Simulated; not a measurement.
# Rb: single points about a listed cell, part 2 of 2

A set of self-consistent runs on Rb under random distortions, further strains and shifts, swapped elements, to map its energy surface near the listed cell.

DFT PBEsol, scalar-relativistic, plane waves, PAW. Earlier steps stand in the parts before.

**5. Random moves and strain, cell strained**

What differs from the listed cell: strain xx, yy, zz, yz, xz, xy = -2.6, -3.5, -5.8, +1.6, +3.0, -1.2 %; atoms moved by 0.10 Å root mean square, at most 0.10 Å.

input.yaml reads:

```yaml
crystal:
  lattice:
    - [4.954743307, -0.0636025872, 0.1526462093]
    - [-2.5324531098, 4.2847947596, -0.0077136427]
    - [0.2532617394, 0.1314428427, 7.9565552256]
  atoms:
    - { symbol: Rb, position: [0.3487427272, 0.6767040771, 0.2585820306] }
    - { symbol: Rb, position: [0.6512572728, 0.3232959229, 0.7414179694] }
basis:
  ecutwfc: 420
kpoints:
  mp_grid: { grid: [10, 10, 6] }
hamiltonian:
  xc: pbesol
scf:
  occupations: { method: gaussian, width: 0.1 }
output:
  forces: true
  stress: true
  eigenvalues: true
```

The run is started by

```sh
$ dft run input.yaml --threads 1 --pin off --max-ram 1331MiB --backend cpu --events-out ev --progress --plain --runs-dir out
```

Output:

```text
Warning: RAYON_NUM_THREADS=1 ignored (pool sized by the plan → 1); use --threads N
Engine: dft, x86_64-unknown-linux-gnu
Pseudopotentials: kind: paw
Pseudopotential: Rb, paw, valence charge 9, recommended cutoff 420 eV (normal), Rb.paw
Functional definition: PBEsol
  exchange = pbesol_x
  correlation = pbesol_c
Crystal: 2 atoms, lattice volume = 167.425 Å³
Basis set: ecut = 420 eV, 3271 PW (Γ), exchange–correlation on 72×72×108 points (8 copies of the dense FFT grid, shifted against one another)
Bands: 13, of which v1, the nominal top of the filled ones, is band 9 counted from 1 (8 counted from 0)
Symmetry: 2 space group operations
Space group: P-1 (ITA 2), of the structure as read, at distance tolerance 5.5e-5 Å
k-points: 304 of 600
Non-local potential: Rb, projectors of the file, l = 0: 3, l = 1: 2, l = 2: 2
PAW form: soft (Blöchl's): semilocal exchange-correlation on the pseudo side does not see the compensation charge
PAW frozen core: Rb, regenerated for the run's functional, and the local potential with it (the file was generated under x = pbe(κ = 0.804, μ = 0.2195149727645171), c = pbe(β = 0.06672455060314922))
PAW one-centre angular grid: Rb, 110 points (default); XC on 64 Gauss nodes
Initial density: superposition of atomic densities (neutral atoms: chi_scale 0, normalization atom), corrected by the library's trained network
Initial wavefunctions: pseudopotential atomic-orbital guess
Functional: x = pbesol(κ = 0.804, μ = 0.12345679012345678), c = pbesol(β = 0.046)
SCF iter   1: F=—  HF=-6433.982143 eV  |F-HF|=—  |Δ(HF+E_count)|=         —  Δρ=6.34e-4  dr2=3.84e-4  ethr=1.77e-3  ⟨swp⟩=7.4  Hψ=26325  notcnv=0
preconditioner: auto → Kerker (q_TF=auto, 1.881 Å⁻¹)  [metal: Δε(μ)=0.010 eV  Ē_g=2.312 eV  σ=0.100 eV  W_gap=0.06  n_scr=22 (ndim 8)  ℏωp=4.1 eV  f_vac=0.000  D(μ)=1.67/eV (n_scr^D=2)]
SCF iter   2: F=—  HF=-6433.982871 eV  |F-HF|=—  |Δ(HF+E_count)|=   7.28e-4  Δρ=2.94e-4  dr2=1.65e-4  ethr=2.14e-6  ⟨swp⟩=3.4  Hψ=10699  notcnv=0
SCF iter   3: F=—  HF=-6433.982911 eV  |F-HF|=—  |Δ(HF+E_count)|=   3.97e-5  Δρ=9.00e-5  dr2=4.63e-5  ethr=9.19e-7  ⟨swp⟩=2.0  Hψ=6688  notcnv=0
SCF iter   4: F=—  HF=-6433.982926 eV  |F-HF|=—  |Δ(HF+E_count)|=   1.51e-5  Δρ=3.36e-5  dr2=9.23e-6  ethr=2.57e-7  ⟨swp⟩=1.0  Hψ=3936  notcnv=0
SCF iter   5: F=—  HF=-6433.982926 eV  |F-HF|=—  |Δ(HF+E_count)|=   1.01e-8  Δρ=1.44e-5  dr2=3.01e-7  ethr=5.13e-8  ⟨swp⟩=1.2  Hψ=4025  notcnv=0
SCF iter   6: F=-6433.982926 eV  HF=-6433.982926 eV  |F-HF|=3.08e-10  |Δ(HF+E_count)|=   1.10e-7  Δρ=2.49e-6  dr2=2.51e-8  ethr=5.56e-10  ⟨swp⟩=6.9  Hψ=23282  notcnv=0
SCF 1 converged in 6 iterations: F = -6433.982926 eV  dr2 = 2.51e-8
SCF converged after 6 iterations
Free energy (F): -6433.982926 eV
Harris-Foulkes:  -6433.982926 eV  (|F-HF|=3.08e-10)
Internal energy: -6433.974589 eV  (E = F + TS)
E sigma→0 (E₀):  -6433.978758 eV
Entropy (-TS):   -0.008337 eV (-4.169 meV/atom)
Fermi energy:    2.217320 eV
--- Per-component energies (eV) ---
  E_band       = -231.332403
  E_kinetic    = 381.908696
  E_local      = -1387.737220  (includes V_loc(G=0)·N_el)
  E_nonlocal   = 350.423691
  E_hartree    = 384.550254
  E_xc         = -255.657187
  E_vxc        = -268.746141  (∫ρ·V_xc dr)
  E_paw        = -5138.574530  (= ΣΔE_a)
  E_vpaw       = -76.282817  (= ΣTr[D̂ρ^β])
  E_aug_tail   = -0.000002  (compensation charges beyond the density's cutoff)
  E_ewald      = -769.135633
  E_core_change = 0.247341  (= ΣΔE_core)
  E_smearing   = -0.008337  (= −TS)
  E_closure    = 0.000000  (closes the sum)
  Σ components = -6433.982926   (vs F -6433.982926, Δ=0.00e0)
--- Forces (eV/Å), atoms counted from 1 ---
  atom   1  Rb     0.00712167    -0.00324762    -0.06064000
  atom   2  Rb    -0.00712167     0.00324762     0.06064000
  max |Σ_I F_I| component: 0.00e0 eV/Å
--- Stress (GPa, compression-positive) ---
        0.077876       0.027209      -0.067374
        0.027209       0.140045      -0.027874
       -0.067374      -0.027874       0.138904
  P = ⅓ Tr σ = 0.1189 GPa (1.189 kbar)
--- Band table (eV; the first three rows and the last of 304) ---
  k-point 0: bands = ["-26.5754", "-26.5688", "-10.7464", "-10.6331", "-10.6286", "-10.6136", "-10.6113", "-10.6080", "0.1428", "2.3813", "2.9924", "5.6213", "5.8725"]
  k-point 1: bands = ["-26.5750", "-26.5692", "-10.7378", "-10.6318", "-10.6281", "-10.6182", "-10.6143", "-10.6114", "0.2284", "1.9690", "3.4086", "5.5951", "5.6913"]
  k-point 2: bands = ["-26.5740", "-26.5702", "-10.7146", "-10.6423", "-10.6280", "-10.6268", "-10.6178", "-10.6131", "0.4783", "1.3936", "4.0130", "5.2357", "5.6189"]
  k-point 303: bands = ["-26.5697", "-26.5681", "-10.7349", "-10.7312", "-10.6504", "-10.6452", "-10.6381", "-10.6316", "2.5135", "2.6253", "3.0810", "3.2362", "4.6240"]
```

Wall time 51 s (1 thread of an x86-64 CPU, shared host); peak memory 0.81 GiB.

Sizes of the forces (eV/Å): Rb1 0.06, Rb2 0.06.

**6. A distortion that keeps the symmetry**

The change: strain xx, yy, zz, yz, xz, xy = +1.4, +1.4, -1.6, +0.0, +0.0, +0.0 %.

input.yaml reads:

```yaml
crystal:
  lattice:
    - [5.1615280385, 0.0, 0.0]
    - [-2.5807640193, 4.4700144037, 0.0]
    - [0.0, 0.0, 8.3104462961]
  atoms:
    - { symbol: Rb, position: [0.33333333, 0.66666667, 0.25] }
    - { symbol: Rb, position: [0.66666667, 0.33333333, 0.75] }
basis:
  ecutwfc: 420
kpoints:
  mp_grid: { grid: [9, 9, 6] }
hamiltonian:
  xc: pbesol
scf:
  occupations: { method: gaussian, width: 0.1 }
output:
  forces: true
  stress: true
  eigenvalues: true
```

The run is started by

```sh
$ dft run input.yaml --threads 1 --pin off --max-ram 1331MiB --backend cpu --events-out ev --progress --plain --runs-dir out
```

Output:

```text
Warning: RAYON_NUM_THREADS=1 ignored (pool sized by the plan → 1); use --threads N
[... 6 set-up lines as earlier in the session ...]
Crystal: 2 atoms, lattice volume = 191.739 Å³
Basis set: ecut = 420 eV, 3729 PW (Γ), exchange–correlation on 72×72×120 points (8 copies of the dense FFT grid, shifted against one another)
Bands: 13, of which v1, the nominal top of the filled ones, is band 9 counted from 1 (8 counted from 0)
[... 1 set-up line as earlier in the session ...]
Space group: P63/mmc (ITA 194), of the structure as read, at distance tolerance 5.8e-5 Å
k-points: 48 of 486
[... 7 set-up lines as earlier in the session ...]
SCF iter   1: F=—  HF=-6433.973188 eV  |F-HF|=—  |Δ(HF+E_count)|=         —  Δρ=6.42e-4  dr2=5.32e-4  ethr=1.77e-3  ⟨swp⟩=7.4  Hψ=4155  notcnv=0
preconditioner: auto → Kerker (q_TF=auto, 1.839 Å⁻¹)  [metal: Δε(μ)=0.042 eV  Ē_g=2.231 eV  σ=0.100 eV  W_gap=0.22  n_scr=22 (ndim 8)  ℏωp=3.8 eV  f_vac=0.000  D(μ)=2.24/eV (n_scr^D=8)]
SCF iter   2: F=—  HF=-6433.973890 eV  |F-HF|=—  |Δ(HF+E_count)|=   7.02e-4  Δρ=2.72e-4  dr2=1.92e-4  ethr=2.95e-6  ⟨swp⟩=3.0  Hψ=1624  notcnv=0
SCF iter   3: F=—  HF=-6433.973931 eV  |F-HF|=—  |Δ(HF+E_count)|=   4.02e-5  Δρ=9.73e-5  dr2=5.79e-5  ethr=1.07e-6  ⟨swp⟩=1.8  Hψ=882  notcnv=0
SCF iter   4: F=—  HF=-6433.973892 eV  |F-HF|=—  |Δ(HF+E_count)|=   3.81e-5  Δρ=3.41e-5  dr2=5.73e-6  ethr=3.22e-7  ⟨swp⟩=1.0  Hψ=620  notcnv=0
SCF iter   5: F=—  HF=-6433.973894 eV  |F-HF|=—  |Δ(HF+E_count)|=   1.07e-6  Δρ=1.36e-5  dr2=2.24e-7  ethr=3.18e-8  ⟨swp⟩=1.3  Hψ=697  notcnv=0
SCF iter   6: F=-6433.973894 eV  HF=-6433.973894 eV  |F-HF|=8.28e-9  |Δ(HF+E_count)|=   1.65e-7  Δρ=1.47e-6  dr2=5.81e-9  ethr=5.56e-10  ⟨swp⟩=6.7  Hψ=3408  notcnv=0
SCF 1 converged in 6 iterations: F = -6433.973894 eV  dr2 = 5.81e-9
SCF converged after 6 iterations
Free energy (F): -6433.973894 eV
Harris-Foulkes:  -6433.973894 eV  (|F-HF|=8.28e-9)
Internal energy: -6433.962683 eV  (E = F + TS)
E sigma→0 (E₀):  -6433.968289 eV
Entropy (-TS):   -0.011210 eV (-5.605 meV/atom)
Fermi energy:    1.681101 eV
--- Per-component energies (eV) ---
  E_band       = -242.478490
  E_kinetic    = 381.360946
  E_local      = -1442.309538  (includes V_loc(G=0)·N_el)
  E_nonlocal   = 350.160177
  E_hartree    = 406.373816
  E_xc         = -255.252625
  E_vxc        = -268.196243  (∫ρ·V_xc dr)
  E_paw        = -5138.532420  (= ΣΔE_a)
  E_vpaw       = -76.242840  (= ΣTr[D̂ρ^β])
  E_aug_tail   = -0.000002  (compensation charges beyond the density's cutoff)
  E_ewald      = -736.010378
  E_core_change = 0.247341  (= ΣΔE_core)
  E_smearing   = -0.011210  (= −TS)
  E_closure    = -0.000000  (closes the sum)
  Σ components = -6433.973894   (vs F -6433.973894, Δ=0.00e0)
--- Forces (eV/Å), atoms counted from 1 ---
  atom   1  Rb     0.00000000     0.00000000     0.00000000
  atom   2  Rb    -0.00000000    -0.00000000    -0.00000000
  max |Σ_I F_I| component: 1.16e-18 eV/Å
--- Stress (GPa, compression-positive) ---
       -0.279486      -0.000000      -0.000000
       -0.000000      -0.279486       0.000000
       -0.000000       0.000000      -0.179134
  P = ⅓ Tr σ = -0.2460 GPa (-2.460 kbar)
--- Band table (eV; the first three rows and the last of 48) ---
  k-point 0: bands = ["-27.2130", "-27.2099", "-11.3437", "-11.2753", "-11.2753", "-11.2633", "-11.2633", "-11.2619", "-0.2385", "1.8417", "2.3348", "5.0752", "5.0752"]
  k-point 1: bands = ["-27.2128", "-27.2101", "-11.3384", "-11.2745", "-11.2745", "-11.2675", "-11.2641", "-11.2641", "-0.1629", "1.4243", "2.7732", "5.0483", "5.0568"]
  k-point 2: bands = ["-27.2122", "-27.2107", "-11.3236", "-11.2827", "-11.2723", "-11.2723", "-11.2663", "-11.2663", "0.0596", "0.8836", "3.3873", "4.5887", "5.0496"]
  k-point 47: bands = ["-27.2094", "-27.2094", "-11.3266", "-11.3266", "-11.3090", "-11.3090", "-11.2770", "-11.2770", "2.7164", "2.7164", "2.8687", "2.8687", "2.8985"]
```

Wall time 10 s (1 thread of an x86-64 CPU, shared host); peak memory 0.45 GiB.

**7. All points side by side**

This closing draws on all 2 parts.

| step | case | energy (meV/atom) | pressure (GPa) | largest force (eV/Å) | gap on the mesh (eV) |
| --- | --- | --- | --- | --- | --- |
| 2 | random moves and strain, cell strained | +0.0 | -0.4 | 0.02 | 0.00 |
| 4 | substitution of an element, cell strained: Rb → Li | n/a | -3.0 | 0.00 | 0.00 |
| 5 | random moves and strain, cell strained | -34.8* | 0.1 | 0.06 | 0.00 |
| 6 | a distortion that keeps the symmetry | -29.6* | -0.2 | 0.00 | 0.00 |

Energies are counted from step 2, with the smearing taken to zero; a star marks another k mesh, which can shift energies by itself, so starred rows don't rank against the others. Other atoms or functionals have another zero of energy (n/a). A gap of 0.00 means none on the mesh at this level.

Among the distorted cells of the listed formula and level the largest force, 0.06 eV/Å, comes in step 5, shared by 2 atoms. The distorted cells of the listed formula and level show no gap on the mesh.
